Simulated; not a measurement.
# CaGaSnH: an axial (c/a) deformation path

Aim: for CaGaSnH, follow an axial (c/a) deformation at fixed volume.

Method: DFT PBEsol, scalar-relativistic, plane waves, PAW.

## Step 1: The structure to begin with

Symmetry: P3m1, No. 156, trigonal system. The conventional cell has a = 4.385 Å, b = 4.385 Å, c = 4.968 Å, α = 90.00°, β = 90.00°, γ = 120.00°. Ca (site symmetry 3m) is surrounded by 3 H at 2.54 Å. Sn (site symmetry 3m) has 3 Ga at 2.67 Å in its first shell of neighbours. H (site symmetry 3m) has 1 Ga at 1.73 Å and 3 Ca at 2.54 Å in its first shell of neighbours.

As a file:

```cif
data_structure
_symmetry_space_group_name_H-M 'P3m1'
_symmetry_Int_Tables_number 156
_cell_length_a 4.3852
_cell_length_b 4.3852
_cell_length_c 4.9679
_cell_angle_alpha 90.000
_cell_angle_beta 90.000
_cell_angle_gamma 120.000
_cell_volume 82.73
loop_
_atom_site_label
_atom_site_type_symbol
_atom_site_symmetry_multiplicity
_atom_site_Wyckoff_symbol
_atom_site_fract_x
_atom_site_fract_y
_atom_site_fract_z
_atom_site_occupancy
Ca1 Ca 1 b 0.33333 0.66667 0.00000 1
Ga1 Ga 1 a 0.00000 0.00000 0.61640 1
Sn1 Sn 1 c 0.66667 0.33333 0.44650 1
H1 H 1 a 0.00000 0.00000 0.96400 1
```

The cell is taken as given, not relaxed at this level.

## Step 2: Next: an axial (c/a) deformation path

At fixed volume and fractional coordinates, lengths along (0.000, 0.000, 1.000) are scaled against those across it; ρ is that ratio over its starting value.

## Step 3: ρ = 0.850

The input, input.yaml:

```yaml
crystal:
  lattice:
    - [4.6293096672, 0.0, 0.0]
    - [-2.3146548336, 4.0090997738, 0.0]
    - [0.0, 0.0, 4.4577816866]
  atoms:
    - { symbol: Ca, position: [0.3333333333, 0.6666666667, 0.0] }
    - { symbol: Ga, position: [0.0, 0.0, 0.6164] }
    - { symbol: Sn, position: [0.6666666667, 0.3333333333, 0.4465] }
    - { symbol: H, position: [0.0, 0.0, 0.964] }
basis:
  ecutwfc: 420
kpoints:
  mp_grid: { grid: [12, 12, 8] }
hamiltonian:
  xc: pbesol
scf:
  occupations: { method: gaussian, width: 0.03 }
output:
  forces: true
  stress: true
  eigenvalues: true
  write_density: true
  write_potential: true
  elf: true
  volumetric_format: npy
```

Command:

```bash
dft run input.yaml --threads 1 --pin off --max-ram 2560MiB --backend cpu --events-out ev --progress --plain --runs-dir out
```

What it wrote:

```text
Warning: RAYON_NUM_THREADS=1 ignored (pool sized by the plan → 1); use --threads N
Engine: dft, aarch64-unknown-linux-gnu
Pseudopotentials: kind: paw
Pseudopotential: Ca, paw, valence charge 10, recommended cutoff 420 eV (normal), Ca.paw
Pseudopotential: Ga, paw, valence charge 13, recommended cutoff 420 eV (normal), Ga.paw
Pseudopotential: Sn, paw, valence charge 14, recommended cutoff 420 eV (normal), Sn.paw
Pseudopotential: H, paw, valence charge 1, recommended cutoff 420 eV (normal), H.paw
Functional definition: PBEsol
  exchange = pbesol_x
  correlation = pbesol_c
Crystal: 4 atoms, lattice volume = 82.734 Å³
Basis set: ecut = 420 eV, 1629 PW (Γ), exchange–correlation on 64×64×60 points (8 copies of the dense FFT grid, shifted against one another)
Bands: 23, of which v1, the nominal top of the filled ones, is band 19 counted from 1 (18 counted from 0)
Symmetry: 6 space group operations
Space group: P3m1 (ITA 156), of the structure as read, at distance tolerance 4.4e-5 Å
k-points: 131 of 1152 (time reversal used)
Non-local potential: Ca, projectors of the file, l = 0: 3, l = 1: 2, l = 2: 2
Non-local potential: Ga, projectors of the file, l = 0: 2, l = 1: 2, l = 2: 3, l = 3: 1
Non-local potential: Sn, projectors of the file, l = 0: 2, l = 1: 2, l = 2: 2, l = 3: 2
Non-local potential: H, projectors of the file, l = 0: 2, l = 1: 1
PAW form: soft (Blöchl's): semilocal exchange-correlation on the pseudo side does not see the compensation charge
PAW frozen core: Ca, regenerated for the run's functional, and the local potential with it (the file was generated under x = pbe(κ = 0.804, μ = 0.2195149727645171), c = pbe(β = 0.06672455060314922))
PAW frozen core: Ga, regenerated for the run's functional, and the local potential with it (the file was generated under x = pbe(κ = 0.804, μ = 0.2195149727645171), c = pbe(β = 0.06672455060314922))
PAW frozen core: Sn, regenerated for the run's functional, and the local potential with it (the file was generated under x = pbe(κ = 0.804, μ = 0.2195149727645171), c = pbe(β = 0.06672455060314922))
PAW one-centre angular grid: Ca, 110 points (default); XC on 64 Gauss nodes
PAW one-centre angular grid: Ga, 590 points (default); XC on 64 Gauss nodes
PAW one-centre angular grid: Sn, 590 points (default); XC on 64 Gauss nodes
PAW one-centre angular grid: H, 110 points (default); XC on 64 Gauss nodes
Initial density: superposition of atomic densities (neutral atoms: chi_scale 0, normalization atom), corrected by the library's trained network
Initial wavefunctions: pseudopotential atomic-orbital guess
Functional: x = pbesol(κ = 0.804, μ = 0.12345679012345678), c = pbesol(β = 0.046)
SCF iter   1: F=—  HF=-11503.666090 eV  |F-HF|=—  |Δ(HF+E_count)|=         —  Δρ=4.03e-3  dr2=1.58e-2  ethr=1.77e-3  ⟨swp⟩=8.4  Hψ=16585  notcnv=0
preconditioner: auto → Resta (q_TF=auto, 2.396 Å⁻¹)  ε∞=3.0  [insulator: Δε(μ)=0.126 eV  Ē_g=17.140 eV  σ=0.030 eV  W_gap=1.00  n_scr=20 (ndim 8)  ℏωp=24.5 eV  f_vac=0.000  D(μ)=0.00/eV (n_scr^D=0)  ε∞_Penn≈3.0]
SCF iter   2: F=—  HF=-11503.661364 eV  |F-HF|=—  |Δ(HF+E_count)|=   4.73e-3  Δρ=1.72e-3  dr2=3.05e-3  ethr=4.15e-5  ⟨swp⟩=3.0  Hψ=6907  notcnv=0
SCF iter   3: F=—  HF=-11503.660542 eV  |F-HF|=—  |Δ(HF+E_count)|=   8.22e-4  Δρ=6.09e-4  dr2=2.49e-4  ethr=8.03e-6  ⟨swp⟩=2.0  Hψ=4314  notcnv=0
SCF iter   4: F=—  HF=-11503.660422 eV  |F-HF|=—  |Δ(HF+E_count)|=   1.20e-4  Δρ=2.01e-4  dr2=3.41e-5  ethr=6.55e-7  ⟨swp⟩=2.0  Hψ=4323  notcnv=0
SCF iter   5: F=—  HF=-11503.660410 eV  |F-HF|=—  |Δ(HF+E_count)|=   1.20e-5  Δρ=6.20e-5  dr2=3.72e-6  ethr=8.98e-8  ⟨swp⟩=2.0  Hψ=4323  notcnv=0
SCF iter   6: F=—  HF=-11503.660410 eV  |F-HF|=—  |Δ(HF+E_count)|=   1.93e-7  Δρ=1.47e-5  dr2=2.01e-7  ethr=9.78e-9  ⟨swp⟩=2.0  Hψ=3672  notcnv=0
SCF iter   7: F=-11503.660410 eV  HF=-11503.660410 eV  |F-HF|=1.76e-9  |Δ(HF+E_count)|=   2.31e-8  Δρ=3.36e-6  dr2=9.50e-9  ethr=2.63e-10  ⟨swp⟩=9.2  Hψ=19854  notcnv=0
SCF 1 converged in 7 iterations: F = -11503.660410 eV  dr2 = 9.50e-9
SCF converged after 7 iterations
Free energy (F): -11503.660410 eV
Harris-Foulkes:  -11503.660410 eV  (|F-HF|=1.76e-9)
Internal energy: -11503.660401 eV  (E = F + TS)
E sigma→0 (E₀):  -11503.660406 eV
Entropy (-TS):   -0.000009 eV (-0.002 meV/atom)
Fermi energy:    8.255557 eV
--- Per-component energies (eV) ---
  E_band       = -306.431710
  E_kinetic    = 593.950747
  E_local      = -3800.144019  (includes V_loc(G=0)·N_el)
  E_nonlocal   = 459.728203
  E_hartree    = 1803.748563
  E_xc         = -592.098237
  E_vxc        = -336.569634  (∫ρ·V_xc dr)
  E_paw        = -6851.490273  (= ΣΔE_a)
  E_vpaw       = -830.894920  (= ΣTr[D̂ρ^β])
  E_aug_tail   = -0.001246  (compensation charges beyond the density's cutoff)
  E_ewald      = -3118.620751
  E_core_change = 1.266612  (= ΣΔE_core)
  E_smearing   = -0.000009  (= −TS)
  E_closure    = 0.000000  (closes the sum)
  Σ components = -11503.660410   (vs F -11503.660410, Δ=0.00e0)
--- Forces (eV/Å), atoms counted from 1 ---
  atom   1  Ca     0.00000000    -0.00000000     0.12954466
  atom   2  Ga    -0.00000000    -0.00000000    -1.38740069
  atom   3  Sn    -0.00000000     0.00000000    -0.14520713
  atom   4  H      0.00000000     0.00000000     1.40306775
  max |Σ_I F_I| component: 4.58e-6 eV/Å
--- Stress (GPa, compression-positive) ---
       -6.636386      -0.000000       0.000000
       -0.000000      -6.636386      -0.000000
        0.000000      -0.000000       5.221773
  P = ⅓ Tr σ = -2.6837 GPa (-26.837 kbar)
--- Band table (eV; the first three rows and the last of 131) ---
  k-point 0: bands = ["-33.2077", "-14.3186", "-14.2791", "-14.2791", "-12.7393", "-12.7393", "-12.6663", "-12.6663", "-12.6487", "-6.8744", "-6.7456", "-6.7456", "-6.7125", "-6.7125", "-1.6843", "3.6447", "7.1584", "7.1584", "7.2324", "8.7672", "10.4668", "10.4668", "10.8502"]
  k-point 1: bands = ["-33.2076", "-14.3222", "-14.2788", "-14.2788", "-12.7396", "-12.7396", "-12.6663", "-12.6663", "-12.6475", "-6.8714", "-6.7457", "-6.7457", "-6.7128", "-6.7128", "-1.5904", "3.3560", "7.0894", "7.2541", "7.2541", "9.1472", "10.1246", "10.1246", "11.0050"]
  k-point 2: bands = ["-33.2073", "-14.3309", "-14.2782", "-14.2782", "-12.7404", "-12.7404", "-12.6662", "-12.6662", "-12.6445", "-6.8640", "-6.7461", "-6.7461", "-6.7134", "-6.7134", "-1.3282", "2.6584", "7.1156", "7.5266", "7.5266", "9.4451", "9.6569", "9.6569", "11.0226"]
  k-point 130: bands = ["-33.2058", "-14.3395", "-14.2977", "-14.2892", "-12.7394", "-12.7358", "-12.6695", "-12.6638", "-12.6356", "-6.8432", "-6.7542", "-6.7369", "-6.7162", "-6.7141", "0.9962", "1.2990", "3.7345", "5.3008", "6.2164", "9.3075", "11.1014", "11.2012", "11.9776"]
```

Run time: 32 s. Hardware: 1 thread of Arm Neoverse V2, shared host; peak memory 0.46 GiB.

Density in a lattice plane of the grid's cell (edges 4.63 and 4.46 Å, at 0.000 of the third edge), which holds Ga and H.

Ten even steps from ' ' (0.05 e/Å³) to '@' (47.08 e/Å³):
```
                                                
                                                
                                                
                                                
                                                
::..                                          ..
%%++..                                      ..++
@@**::                                      ::**
==--..                                      ..--
..                                              
                                                
                                                
                                                
                                                
                                                
                                                
                                                
                                                
                                                
                                                
```
Columns run along the first of these edges and rows up along the second, over one cell in 24 and 20 even steps from the bottom left corner. Atoms in the plane (fractional): Ga at (0.00, 0.62), H at (0.00, 0.96).

ELF in the same plane.

Values, 12 rows by 12 columns:
```
1.00 0.98 0.77 0.23 0.05 0.04 0.04 0.03 0.06 0.23 0.77 0.98
0.63 0.57 0.47 0.29 0.15 0.09 0.08 0.09 0.15 0.29 0.47 0.57
0.18 0.24 0.29 0.35 0.35 0.31 0.28 0.31 0.35 0.35 0.29 0.24
0.12 0.07 0.27 0.38 0.50 0.46 0.44 0.46 0.50 0.38 0.27 0.07
0.21 0.05 0.26 0.42 0.54 0.47 0.43 0.47 0.54 0.42 0.26 0.05
0.11 0.18 0.29 0.49 0.52 0.43 0.39 0.43 0.52 0.49 0.29 0.18
0.28 0.28 0.35 0.48 0.47 0.43 0.41 0.43 0.47 0.48 0.35 0.28
0.26 0.27 0.31 0.36 0.43 0.48 0.49 0.48 0.43 0.36 0.31 0.27
0.13 0.13 0.15 0.21 0.35 0.45 0.47 0.45 0.35 0.21 0.15 0.13
0.35 0.26 0.13 0.12 0.17 0.21 0.21 0.21 0.17 0.12 0.13 0.26
0.97 0.89 0.43 0.10 0.06 0.06 0.07 0.06 0.06 0.10 0.43 0.89
1.00 1.00 0.80 0.16 0.04 0.04 0.04 0.03 0.04 0.16 0.80 1.00
```
Columns run along the first of these edges and rows up along the second, over one cell in 12 and 12 even steps from the bottom left corner. Atoms in the plane (fractional): Ga at (0.00, 0.62), H at (0.00, 0.96).

Both are smooth fields of the valence electrons: close to the nuclei they are not physical.

Outside the cores ELF peaks at 1.00 at H; 0.70 beside Sn, off the lines to its neighbours, 1.5 Å from Sn; 0.60 on the Ga–Sn line, 1.4 Å from Ga.

## Step 4: ρ = 1.200

input.yaml: that of step 3 with these lines changed.

```diff
@@ -2,5 +2,5 @@
   lattice:
-    - [4.6293096672, 0.0, 0.0]
-    - [-2.3146548336, 4.0090997738, 0.0]
-    - [0.0, 0.0, 4.4577816866]
+    - [4.1266293191, 0.0, 0.0]
+    - [-2.0633146596, 3.5737658224, 0.0]
+    - [0.0, 0.0, 5.6099674655]
   atoms:
@@ -22,5 +22 @@
   eigenvalues: true
-  write_density: true
-  write_potential: true
-  elf: true
-  volumetric_format: npy
```

Command:

```bash
dft run input.yaml --threads 1 --pin off --max-ram 2560MiB --backend cpu --events-out ev --progress --plain --runs-dir out
```

What it wrote (excerpt; [...] marks lines left out):

```text
[...]
SCF converged after 7 iterations
Free energy (F): -11503.638010 eV
[...]
E sigma→0 (E₀):  -11503.637886 eV
Entropy (-TS):   -0.000249 eV (-0.062 meV/atom)
Fermi energy:    8.592935 eV
[...]
--- Forces (eV/Å), atoms counted from 1 ---
  atom   1  Ca     0.00000000     0.00000000    -0.10239490
  atom   2  Ga     0.00000000     0.00000000     0.47145517
  atom   3  Sn    -0.00000000    -0.00000000     0.04275246
  atom   4  H     -0.00000000    -0.00000000    -0.41193519
[...]
--- Stress (GPa, compression-positive) ---
        4.194522       0.000000      -0.000000
        0.000000       4.194522       0.000000
       -0.000000       0.000000      -6.910607
  P = ⅓ Tr σ = 0.4928 GPa (4.928 kbar)
--- Band table (eV; the first three rows and the last of 131) ---
  k-point 0: bands = ["-33.2604", "-14.3753", "-14.3091", "-14.3091", "-12.6975", "-12.6975", "-12.6314", "-12.6243", "-12.6243", "-6.5974", "-6.5555", "-6.5555", "-6.5060", "-6.5060", "-1.9239", "3.0840", "5.0550", "8.6369", "8.6369", "10.5868", "11.2102", "11.3067", "11.3067"]
[...]
```

Run time: 21 s. Hardware: 1 thread of Arm Neoverse V2, shared host; peak memory 0.47 GiB.

## Step 5: Point ρ = 0.920

input.yaml: that of step 4 with these lines changed.

```diff
@@ -2,5 +2,5 @@
   lattice:
-    - [4.1266293191, 0.0, 0.0]
-    - [-2.0633146596, 3.5737658224, 0.0]
-    - [0.0, 0.0, 5.6099674655]
+    - [4.5087892125, 0.0, 0.0]
+    - [-2.2543946062, 3.9047259983, 0.0]
+    - [0.0, 0.0, 4.6992808027]
   atoms:
```

Command:

```bash
dft run input.yaml --threads 1 --pin off --max-ram 2560MiB --backend cpu --events-out ev --progress --plain --runs-dir out
```

What it wrote (excerpt; [...] marks lines left out):

```text
[...]
SCF converged after 7 iterations
Free energy (F): -11503.911136 eV
[...]
E sigma→0 (E₀):  -11503.911136 eV
Fermi energy:    8.412971 eV
[...]
--- Forces (eV/Å), atoms counted from 1 ---
  atom   1  Ca     0.00000000     0.00000000     0.04686096
  atom   2  Ga     0.00000000    -0.00000000    -0.57311208
  atom   3  Sn     0.00000000    -0.00000000    -0.03998138
  atom   4  H     -0.00000000     0.00000000     0.56623411
[...]
--- Stress (GPa, compression-positive) ---
       -4.892564      -0.000000      -0.000000
       -0.000000      -4.892564      -0.000000
       -0.000000      -0.000000       1.518454
  P = ⅓ Tr σ = -2.7556 GPa (-27.556 kbar)
--- Band table (eV; the first three rows and the last of 131) ---
  k-point 0: bands = ["-33.2295", "-14.3507", "-14.2914", "-14.2914", "-12.7379", "-12.7379", "-12.6631", "-12.6631", "-12.6471", "-6.7999", "-6.7165", "-6.7165", "-6.6800", "-6.6800", "-1.7246", "3.6194", "6.6804", "7.4397", "7.4397", "8.9366", "10.7746", "10.7746", "11.0300"]
[...]
```

Wall time 25 s (1 thread of Arm Neoverse V2, shared host); peak memory 0.47 GiB.

## Step 6: At ρ = 1.100

input.yaml: that of step 5 with these lines changed.

```diff
@@ -2,5 +2,5 @@
   lattice:
-    - [4.5087892125, 0.0, 0.0]
-    - [-2.2543946062, 3.9047259983, 0.0]
-    - [0.0, 0.0, 4.6992808027]
+    - [4.2480698234, 0.0, 0.0]
+    - [-2.1240349117, 3.6789363842, 0.0]
+    - [0.0, 0.0, 5.293805352]
   atoms:
```

Command:

```bash
dft run input.yaml --threads 1 --pin off --max-ram 2560MiB --backend cpu --events-out ev --progress --plain --runs-dir out
```

What it wrote (excerpt; [...] marks lines left out):

```text
[...]
SCF converged after 8 iterations
Free energy (F): -11503.904863 eV
[...]
E sigma→0 (E₀):  -11503.904709 eV
Entropy (-TS):   -0.000308 eV (-0.077 meV/atom)
Fermi energy:    8.542877 eV
[...]
--- Forces (eV/Å), atoms counted from 1 ---
  atom   1  Ca     0.00000000     0.00000000    -0.09707238
  atom   2  Ga     0.00000000     0.00000000     0.28374528
  atom   3  Sn     0.00000000    -0.00000000     0.16551494
  atom   4  H      0.00000000    -0.00000000    -0.35219831
[...]
--- Stress (GPa, compression-positive) ---
        1.060520       0.000000       0.000000
        0.000000       1.060520       0.000000
        0.000000       0.000000      -5.305700
  P = ⅓ Tr σ = -1.0616 GPa (-10.616 kbar)
--- Band table (eV; the first three rows and the last of 131) ---
  k-point 0: bands = ["-33.2618", "-14.3836", "-14.3125", "-14.3125", "-12.7006", "-12.7006", "-12.6316", "-12.6316", "-12.6305", "-6.6475", "-6.5999", "-6.5999", "-6.5575", "-6.5575", "-1.8385", "3.2969", "5.5235", "8.2094", "8.2094", "9.9420", "11.2681", "11.2681", "11.2977"]
[...]
```

It took 22 s on 1 thread of Arm Neoverse V2, shared host; peak memory 0.47 GiB.

## Step 7: ρ = 0.960

input.yaml: that of step 6 with these lines changed.

```diff
@@ -2,5 +2,5 @@
   lattice:
-    - [4.2480698234, 0.0, 0.0]
-    - [-2.1240349117, 3.6789363842, 0.0]
-    - [0.0, 0.0, 5.293805352]
+    - [4.445276679, 0.0, 0.0]
+    - [-2.2226383395, 3.8497225309, 0.0]
+    - [0.0, 0.0, 4.834523407]
   atoms:
```

Command:

```bash
dft run input.yaml --threads 1 --pin off --max-ram 2560MiB --backend cpu --events-out ev --progress --plain --runs-dir out
```

What it wrote (excerpt; [...] marks lines left out):

```text
[...]
SCF converged after 7 iterations
Free energy (F): -11503.982222 eV
[...]
E sigma→0 (E₀):  -11503.982222 eV
Fermi energy:    8.514390 eV
[...]
--- Forces (eV/Å), atoms counted from 1 ---
  atom   1  Ca     0.00000000     0.00000000     0.00540263
  atom   2  Ga    -0.00000000     0.00000000    -0.27047753
  atom   3  Sn     0.00000000    -0.00000000     0.02699849
  atom   4  H      0.00000000    -0.00000000     0.23807512
[...]
--- Stress (GPa, compression-positive) ---
       -3.665336       0.000000       0.000000
        0.000000      -3.665336      -0.000000
        0.000000      -0.000000      -0.379868
  P = ⅓ Tr σ = -2.5702 GPa (-25.702 kbar)
--- Band table (eV; the first three rows and the last of 131) ---
  k-point 0: bands = ["-33.2395", "-14.3632", "-14.2975", "-14.2975", "-12.7333", "-12.7333", "-12.6600", "-12.6600", "-12.6465", "-6.7604", "-6.6918", "-6.6918", "-6.6548", "-6.6548", "-1.7487", "3.5688", "6.3859", "7.6063", "7.6063", "9.1130", "10.9317", "10.9317", "11.1235"]
[...]
```

Wall time 24 s (1 thread of Arm Neoverse V2, shared host); peak memory 0.47 GiB.

## Step 8: ρ = 1.050

input.yaml: that of step 7 with these lines changed.

```diff
@@ -2,5 +2,5 @@
   lattice:
-    - [4.445276679, 0.0, 0.0]
-    - [-2.2226383395, 3.8497225309, 0.0]
-    - [0.0, 0.0, 4.834523407]
+    - [4.3144566373, 0.0, 0.0]
+    - [-2.1572283187, 3.7364290514, 0.0]
+    - [0.0, 0.0, 5.1321464948]
   atoms:
```

Command:

```bash
dft run input.yaml --threads 1 --pin off --max-ram 2560MiB --backend cpu --events-out ev --progress --plain --runs-dir out
```

What it wrote (excerpt; [...] marks lines left out):

```text
Warning: RAYON_NUM_THREADS=1 ignored (pool sized by the plan → 1); use --threads N
[...]
[... 6 set-up lines as earlier in the session ...]
[...]
Crystal: 4 atoms, lattice volume = 82.734 Å³
Basis set: ecut = 420 eV, 1607 PW (Γ), exchange–correlation on 60×60×72 points (8 copies of the dense FFT grid, shifted against one another)
Bands: 23, of which v1, the nominal top of the filled ones, is band 19 counted from 1 (18 counted from 0)
[... 2 set-up lines as earlier in the session ...]
[...]
SCF iter   1: F=—  HF=-11503.990404 eV  |F-HF|=—  |Δ(HF+E_count)|=         —  Δρ=5.15e-3  dr2=2.74e-2  ethr=1.77e-3  ⟨swp⟩=8.3  Hψ=16678  notcnv=0
[...]
SCF iter   7: F=-11503.982308 eV  HF=-11503.982308 eV  |F-HF|=4.14e-9  |Δ(HF+E_count)|=   1.59e-7  Δρ=5.64e-6  dr2=2.14e-8  ethr=2.63e-10  ⟨swp⟩=5.9  Hψ=13660  notcnv=0
[...]
SCF converged after 7 iterations
Free energy (F): -11503.982308 eV
[...]
E sigma→0 (E₀):  -11503.982308 eV
Entropy (-TS):   -0.000000 eV (-0.000 meV/atom)
Fermi energy:    8.597675 eV
[...]
--- Forces (eV/Å), atoms counted from 1 ---
  atom   1  Ca    -0.00000000     0.00000000    -0.07107512
  atom   2  Ga    -0.00000000     0.00000000     0.14721318
  atom   3  Sn     0.00000000    -0.00000000     0.14670650
  atom   4  H      0.00000000     0.00000000    -0.22285941
[...]
--- Stress (GPa, compression-positive) ---
       -0.643387      -0.000000      -0.000000
       -0.000000      -0.643387       0.000000
       -0.000000       0.000000      -3.874180
  P = ⅓ Tr σ = -1.7203 GPa (-17.203 kbar)
--- Band table (eV; the first three rows and the last of 131) ---
[... band rows left out ...]
[...]
```

Wall time 23 s (1 thread of Arm Neoverse V2, shared host); peak memory 0.47 GiB.

[end of part 1 of 2]
